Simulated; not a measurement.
**TiTe2: stress in a strained cell**

TiTe2 is deformed so: equal xy, yz and zx engineering shear strains of -1 %. What stress and forces result, by LAPW, PAW and all-electron datasets made for the crystal?

Program: an electronic-structure code. Level of theory: DFT PBEsol, scalar-relativistic. These are calculated values, not measurements.

### 1 The starting structure

The structure is trigonal, space group P-3m1 (No. 164). The conventional cell has a = 3.777 Å, b = 3.777 Å, c = 6.498 Å, α = 90.00°, β = 90.00°, γ = 120.00°. Ti (site symmetry -3m) is surrounded by 6 Te at 2.77 Å. Te (site symmetry 3m) has 3 Ti at 2.77 Å in its first shell of neighbours.

Coordinates:

```
Ti Te
1.0
     3.77700    0.00000    0.00000
    -1.88850    3.27098    0.00000
     0.00000    0.00000    6.49800
Ti Te
1 2
Cartesian
  0.0000 0.0000 0.0000
  1.8885 1.0903 1.7077
  0.0000 2.1807 4.7903
```

Atoms are numbered in the order of the input: Ti1, Te2, Te3.

### 2 The deformed structure

Space group P-3m1 before, P-1 after.

### 3 All-electron LAPW

Contents of input.yaml:

```yaml
crystal:
  lattice:
    - [3.7770008876, -0.0188850044, -0.0188850044]
    - [-1.9048553374, 3.280421221, -0.0069123914]
    - [-0.03249, -0.03249, 6.498]
  atoms:
    - { symbol: Ti, position: [0.0, 0.0, 0.0] }
    - { symbol: Te, position: [0.6666666667, 0.3333333333, 0.2628] }
    - { symbol: Te, position: [0.3333333333, 0.6666666667, 0.7372] }
kpoints:
  mp_grid: { grid: [13, 13, 7] }
  band_path:
    path:
      - [0.0, 0.0, 0.0]
      - [0.0, 0.0, 0.5]
      - [-0.5, 0.5, 0.0]
      - [0.0, 0.0, 0.0]
      - [0.0, -0.5, 0.0]
      - [-0.5, 0.0, 0.5]
      - [0.0, 0.0, 0.0]
      - [-0.5, 0.0, 0.0]
      - [0.0, -0.5, 0.5]
    npoints: 5
scf:
  occupations: { method: fermi_dirac, width: 0.03 }
hamiltonian:
  xc: pbesol
  pseudopotentials: { kind: all_electron, lapw: { basis_error: 0.001 } }
output:
  forces: true
  stress: true
  eigenvalues: true
```

Started as:

```console
> dft run input.yaml --threads 1 --pin off --max-ram 4096MiB --backend cpu --events-out ev --progress --plain --runs-dir out
```

What it wrote (excerpt; [...] marks lines left out):

```text
LAPW: plane waves up to 8.023 Å⁻¹, error target 1.0e-3 eV per atom; small_component_spin mean_spin; Ti in spheres of 1.336 Å, 12 of its electrons in bands, Dirac shells []; Te in spheres of 1.408 Å, 24 of its electrons in bands, Dirac shells []
[...]
Pseudopotentials: kind: all_electron
Pseudopotential: Ti, LAPW, valence charge 12, Koelling and Harmon's equation, gaussian nucleus
Pseudopotential: Te, LAPW, valence charge 24, Koelling and Harmon's equation, gaussian nucleus
Functional definition: PBEsol
[...]
Crystal: 3 atoms, lattice volume = 80.273 Å³
Basis set: ecut = 245.2453157651352 eV, 713 PW (Γ), exchange–correlation at level 2
Bands: 36, of which v1, the nominal top of the filled ones, is band 30 counted from 1 (29 counted from 0)
Symmetry: 2 space group operations
Space group: P-1 (ITA 2), of the structure as read, at distance tolerance 4.3e-5 Å
k-points: 592 of 1183
[...]
SCF iter   1: F=—  HF=-392821.890504 eV  |F-HF|=—  |Δ(HF+E_count)|=         —  Δρ=2.04e-2  dr2=1.24e0  ethr=2.07e-3  ⟨swp⟩=2.0  Hψ=145427  notcnv=0
[...]
the basis was enlarged: its passes take 299.7 KiB over the memory plan, 1 of 1 planned eigensolver slots
[...]
SCF iter   8: F=-392821.593278 eV  HF=-392821.593278 eV  |F-HF|=3.49e-10  |Δ(HF+E_count)|=   1.23e-8  Δρ=3.61e-6  dr2=9.03e-9  ethr=4.89e-10  ⟨swp⟩=2.0  Hψ=63119  notcnv=0
[...]
NSCF: frozen V_eff on 41 k-points
SCF converged after 8 iterations
Free energy (F): -392821.593278 eV
[...]
E sigma→0 (E₀):  -392821.591338 eV
Entropy (-TS):   -0.003879 eV (-1.293 meV/atom)
Fermi energy:    11.935702 eV
[...]
--- Forces (eV/Å), atoms counted from 1 ---
  atom   1  Ti     0.00000000     0.00000000     0.00000000
  atom   2  Te     0.08617518     0.06483591    -0.10485375
  atom   3  Te    -0.08617518    -0.06483591     0.10485375
[...]
--- Stress (GPa, compression-positive) ---
       -2.403080       0.516316       0.744626
        0.516316      -2.754182       0.561006
        0.744626       0.561006      -1.525266
  P = ⅓ Tr σ = -2.2275 GPa (-22.275 kbar)
--- Band table (eV; the first three rows and the last of 592) ---
[...]
```

Wall time 92 s (1 thread of AMD EPYC 9R45 (Zen 5), shared host); peak memory 2.8 GiB.

In short: pressure -2.23 GPa; no gap; largest force 0.150 eV/Å.

### 4 Frozen-core PAW

Contents of input.yaml:

```yaml
crystal:
  lattice:
    - [3.7770008876, -0.0188850044, -0.0188850044]
    - [-1.9048553374, 3.280421221, -0.0069123914]
    - [-0.03249, -0.03249, 6.498]
  atoms:
    - { symbol: Ti, position: [0.0, 0.0, 0.0] }
    - { symbol: Te, position: [0.6666666667, 0.3333333333, 0.2628] }
    - { symbol: Te, position: [0.3333333333, 0.6666666667, 0.7372] }
kpoints:
  mp_grid: { grid: [13, 13, 7] }
scf:
  occupations: { method: fermi_dirac, width: 0.03 }
hamiltonian:
  xc: pbesol
  pseudopotentials: { kind: paw }
output:
  forces: true
  stress: true
  eigenvalues: true
  efg: { contact_densities: true }
  write_density: true
  write_potential: true
  elf: true
  volumetric_format: npy
```

Started as:

```console
> dft run input.yaml --threads 1 --pin off --max-ram 4096MiB --backend cpu --events-out ev --progress --plain --runs-dir out
```

What it wrote (excerpt; [...] marks lines left out):

```text
Te: output.efg is read without spin–orbit coupling, which moves field gradients at and beside such atoms by some per cent and up to a factor of two; PAW files take it under magnetization.noncollinear and magnetization.spin_orbit
[...]
Pseudopotentials: kind: paw
Pseudopotential: Ti, paw, valence charge 12, recommended cutoff 420 eV (normal)
Pseudopotential: Te, paw, valence charge 16, recommended cutoff 420 eV (normal)
[... 1 set-up line as earlier in the session ...]
[...]
Crystal: 3 atoms, lattice volume = 80.273 Å³
Basis set: ecut = 420 eV, 1583 PW (Γ), exchange–correlation on 54×54×90 points (8 copies of the dense FFT grid, shifted against one another)
Bands: 27, of which v1, the nominal top of the filled ones, is band 22 counted from 1 (21 counted from 0)
[... 2 set-up lines as earlier in the session ...]
k-points: 592 of 1183
[...]
  atom   2  Te     0.08627231     0.06490305    -0.10399106
  atom   3  Te    -0.08627231    -0.06490305     0.10399106
[...]
--- Stress (GPa, compression-positive) ---
       -2.405103       0.516542       0.744910
        0.516542      -2.756524       0.561161
        0.744909       0.561161      -1.526977
  P = ⅓ Tr σ = -2.2295 GPa (-22.295 kbar)
--- PAW observables at the nuclei: V_zz in 10²¹ V/m², potentials from the cell's mean, atoms counted from 1 ---
  atom   1  Ti V_zz =    -3.021041   η = 0.2127   by run symmetry: allowed
            electrostatic potential = -2528.271882 V   contact ρ = 56636.389350 e/Å³
  atom   2  Te V_zz =    -6.568161   η = 0.1951   by run symmetry: allowed
            electrostatic potential = -8649.027096 V   contact ρ = 1466658.615407 e/Å³
  atom   3  Te V_zz =    -6.568161   η = 0.1951   by run symmetry: allowed
            electrostatic potential = -8649.027096 V   contact ρ = 1466658.615407 e/Å³
--- Band table (eV; the first three rows and the last of 592) ---
[... band rows left out ...]
[...]
```

Wall time 22 s (1 thread of AMD EPYC 9R45 (Zen 5), shared host); peak memory 1.2 GiB.

Result: pressure -2.23 GPa; no gap; largest force 0.150 eV/Å; Vzz Ti1 -3.02 (η = 0.21), Te2 -6.57 (η = 0.20) (10²¹ V/m²).

Density in a lattice plane of the grid's cell (edges 3.78 and 6.50 Å, at 0.000 of the third edge), which holds Ti.

Ten even steps from '0' (0.02 e/Å³) to '9' (10.16 e/Å³):
```
76200000000036
22000000000002
00000000000000
00000000000000
00000000000000
00000000000000
00000000000000
00000000000000
00000000000000
00000000000000
00000000000000
00000000000000
00000000000000
00000000000000
00000000000000
00000000000000
00000000000000
22000000000002
76300000000026
98400000000048
```
Columns run along the first of these edges and rows up along the second, over one cell in 14 and 20 even steps from the bottom left corner. Atoms in the plane (fractional): Ti at (0.00, 0.00).

ELF in the same plane.

Values, 12 rows by 6 columns:
```
0.56 0.39 0.29 0.51 0.29 0.40
0.07 0.20 0.63 0.61 0.63 0.20
0.14 0.38 0.63 0.54 0.62 0.39
0.09 0.26 0.61 0.60 0.60 0.27
0.03 0.09 0.36 0.49 0.36 0.09
0.01 0.03 0.10 0.14 0.10 0.03
0.03 0.09 0.36 0.49 0.36 0.09
0.09 0.27 0.60 0.60 0.61 0.26
0.14 0.39 0.62 0.54 0.63 0.38
0.07 0.20 0.63 0.61 0.63 0.20
0.56 0.40 0.29 0.51 0.29 0.39
0.00 0.60 0.10 0.29 0.10 0.60
```
Columns run along the first of these edges and rows up along the second, over one cell in 6 and 12 even steps from the bottom left corner. Atoms in the plane (fractional): Ti at (0.00, 0.00).

Both are smooth fields of the valence electrons: close to the nuclei they are not physical.

The highest ELF values outside the cores: 0.73 beside Te, off the lines to its neighbours, 1.3 Å from Te; 0.69 on the Te–Ti line, 1.3 Å from Te.

### 5 All-electron PAW on datasets made for the crystal

input.yaml: that of step 4 with these lines changed.

```diff
@@ -15,3 +15,3 @@
   xc: pbesol
-  pseudopotentials: { kind: paw }
+  pseudopotentials: { kind: all_electron, datasets: crystal }
 output:
@@ -21,5 +21 @@
   efg: { contact_densities: true }
-  write_density: true
-  write_potential: true
-  elf: true
-  volumetric_format: npy
```

Started as:

```console
> dft run input.yaml --threads 1 --pin off --max-ram 4096MiB --backend cpu --events-out ev --progress --plain --runs-dir out
```

What it wrote (excerpt; [...] marks lines left out):

```text
[...]
Te: output.efg is read without spin–orbit coupling, which moves field gradients at and beside such atoms by some per cent and up to a factor of two; PAW files take it under magnetization.noncollinear and magnetization.spin_orbit
[...]
[... 1 set-up line as earlier in the session ...]
Pseudopotential: Ti, paw, valence charge 12, recommended cutoff 240 eV (normal), Koelling and Harmon's equation, gaussian nucleus
Pseudopotential: Te, paw, valence charge 16, recommended cutoff 240 eV (normal), Koelling and Harmon's equation, gaussian nucleus
[... 1 set-up line as earlier in the session ...]
[...]
Crystal: 3 atoms, lattice volume = 80.273 Å³
Basis set: ecut = 240 eV, 687 PW (Γ), exchange–correlation on 40×40×72 points (8 copies of the dense FFT grid, shifted against one another)
Bands: 27, of which v1, the nominal top of the filled ones, is band 22 counted from 1 (21 counted from 0)
[... 1 set-up line as earlier in the session ...]
[...]
  atom   2  Te     0.08618950     0.06484530    -0.10459691
  atom   3  Te    -0.08618950    -0.06484530     0.10459691
[...]
--- Stress (GPa, compression-positive) ---
       -2.404579       0.516336       0.744715
        0.516336      -2.755763       0.561056
        0.744715       0.561056      -1.526354
  P = ⅓ Tr σ = -2.2289 GPa (-22.289 kbar)
--- PAW observables at the nuclei: V_zz in 10²¹ V/m², potentials from the cell's mean, atoms counted from 1 ---
  atom   1  Ti V_zz =    -3.015060   η = 0.2124   by run symmetry: allowed
            electrostatic potential = -2526.848711 V   contact ρ = 56683.321179 e/Å³
  atom   2  Te V_zz =    -6.655637   η = 0.1938   by run symmetry: allowed
            electrostatic potential = -8647.042873 V   contact ρ = 1466484.474754 e/Å³
  atom   3  Te V_zz =    -6.655637   η = 0.1938   by run symmetry: allowed
            electrostatic potential = -8647.042873 V   contact ρ = 1466484.474754 e/Å³
--- Band table (eV; the first three rows and the last of 592) ---
[... band rows left out ...]
[...]
```

It took 56 s on 1 thread of AMD EPYC 9R45 (Zen 5), shared host; peak memory 2.2 GiB.

Read from it: pressure -2.23 GPa; no gap; largest force 0.150 eV/Å; Vzz Ti1 -3.02 (η = 0.21), Te2 -6.66 (η = 0.19) (10²¹ V/m²).

### 6 Side by side

Stress (GPa, compression positive):

| method | xx | yy | zz | yz | xz | xy |
| --- | --- | --- | --- | --- | --- | --- |
| LAPW | -2.40 | -2.75 | -1.53 | 0.56 | 0.74 | 0.52 |
| PAW | -2.41 | -2.76 | -1.53 | 0.56 | 0.74 | 0.52 |
| crystal datasets | -2.40 | -2.76 | -1.53 | 0.56 | 0.74 | 0.52 |

Forces (eV/Å):

```
atom  LAPW x  LAPW y  LAPW z   PAW x   PAW y   PAW z  crystal datasets x  crystal datasets y  crystal datasets z
 Ti1   0.000   0.000   0.000   0.000   0.000   0.000               0.000               0.000               0.000
 Te2   0.086   0.065  -0.105   0.086   0.065  -0.104               0.086               0.065              -0.105
 Te3  -0.086  -0.065   0.105  -0.086  -0.065   0.104              -0.086              -0.065               0.105
```

| method | pressure (GPa) | largest force (eV/Å) | Vzz Ti1 (10²¹ V/m²) | Vzz Te2 (10²¹ V/m²) | SCF cycles, by the record's count |
| --- | --- | --- | --- | --- | --- |
| LAPW | -2.23 | 0.150 | – | – | 8 |
| PAW | -2.23 | 0.150 | -3.02 | -6.57 | 6 |
| crystal datasets | -2.23 | 0.150 | -3.02 | -6.66 | 12 |

### 7 Outcome

```
                                 quantity                                              value
                                 pressure  LAPW -2.23, PAW -2.23, crystal datasets -2.23 GPa
largest shear or deviatoric stress (LAPW)                                           0.74 GPa
```

**Reading.** The largest part of the stress beyond the pressure is 0.74 GPa in size, in the xz component; the atoms are carried along and not relaxed. No run of the undeformed cell stands beside it, so pressure and stress hold what the given cell had before the change, as far as its symmetry allows. PAW: stress within 0.01 GPa of LAPW, forces within 1 meV/Å. Crystal datasets: stress within 0.01 GPa of LAPW, forces within 1 meV/Å. Spin-orbit coupling is left out, though the cell holds Te; in elements this heavy it can shift bands and gaps by tenths of an eV.
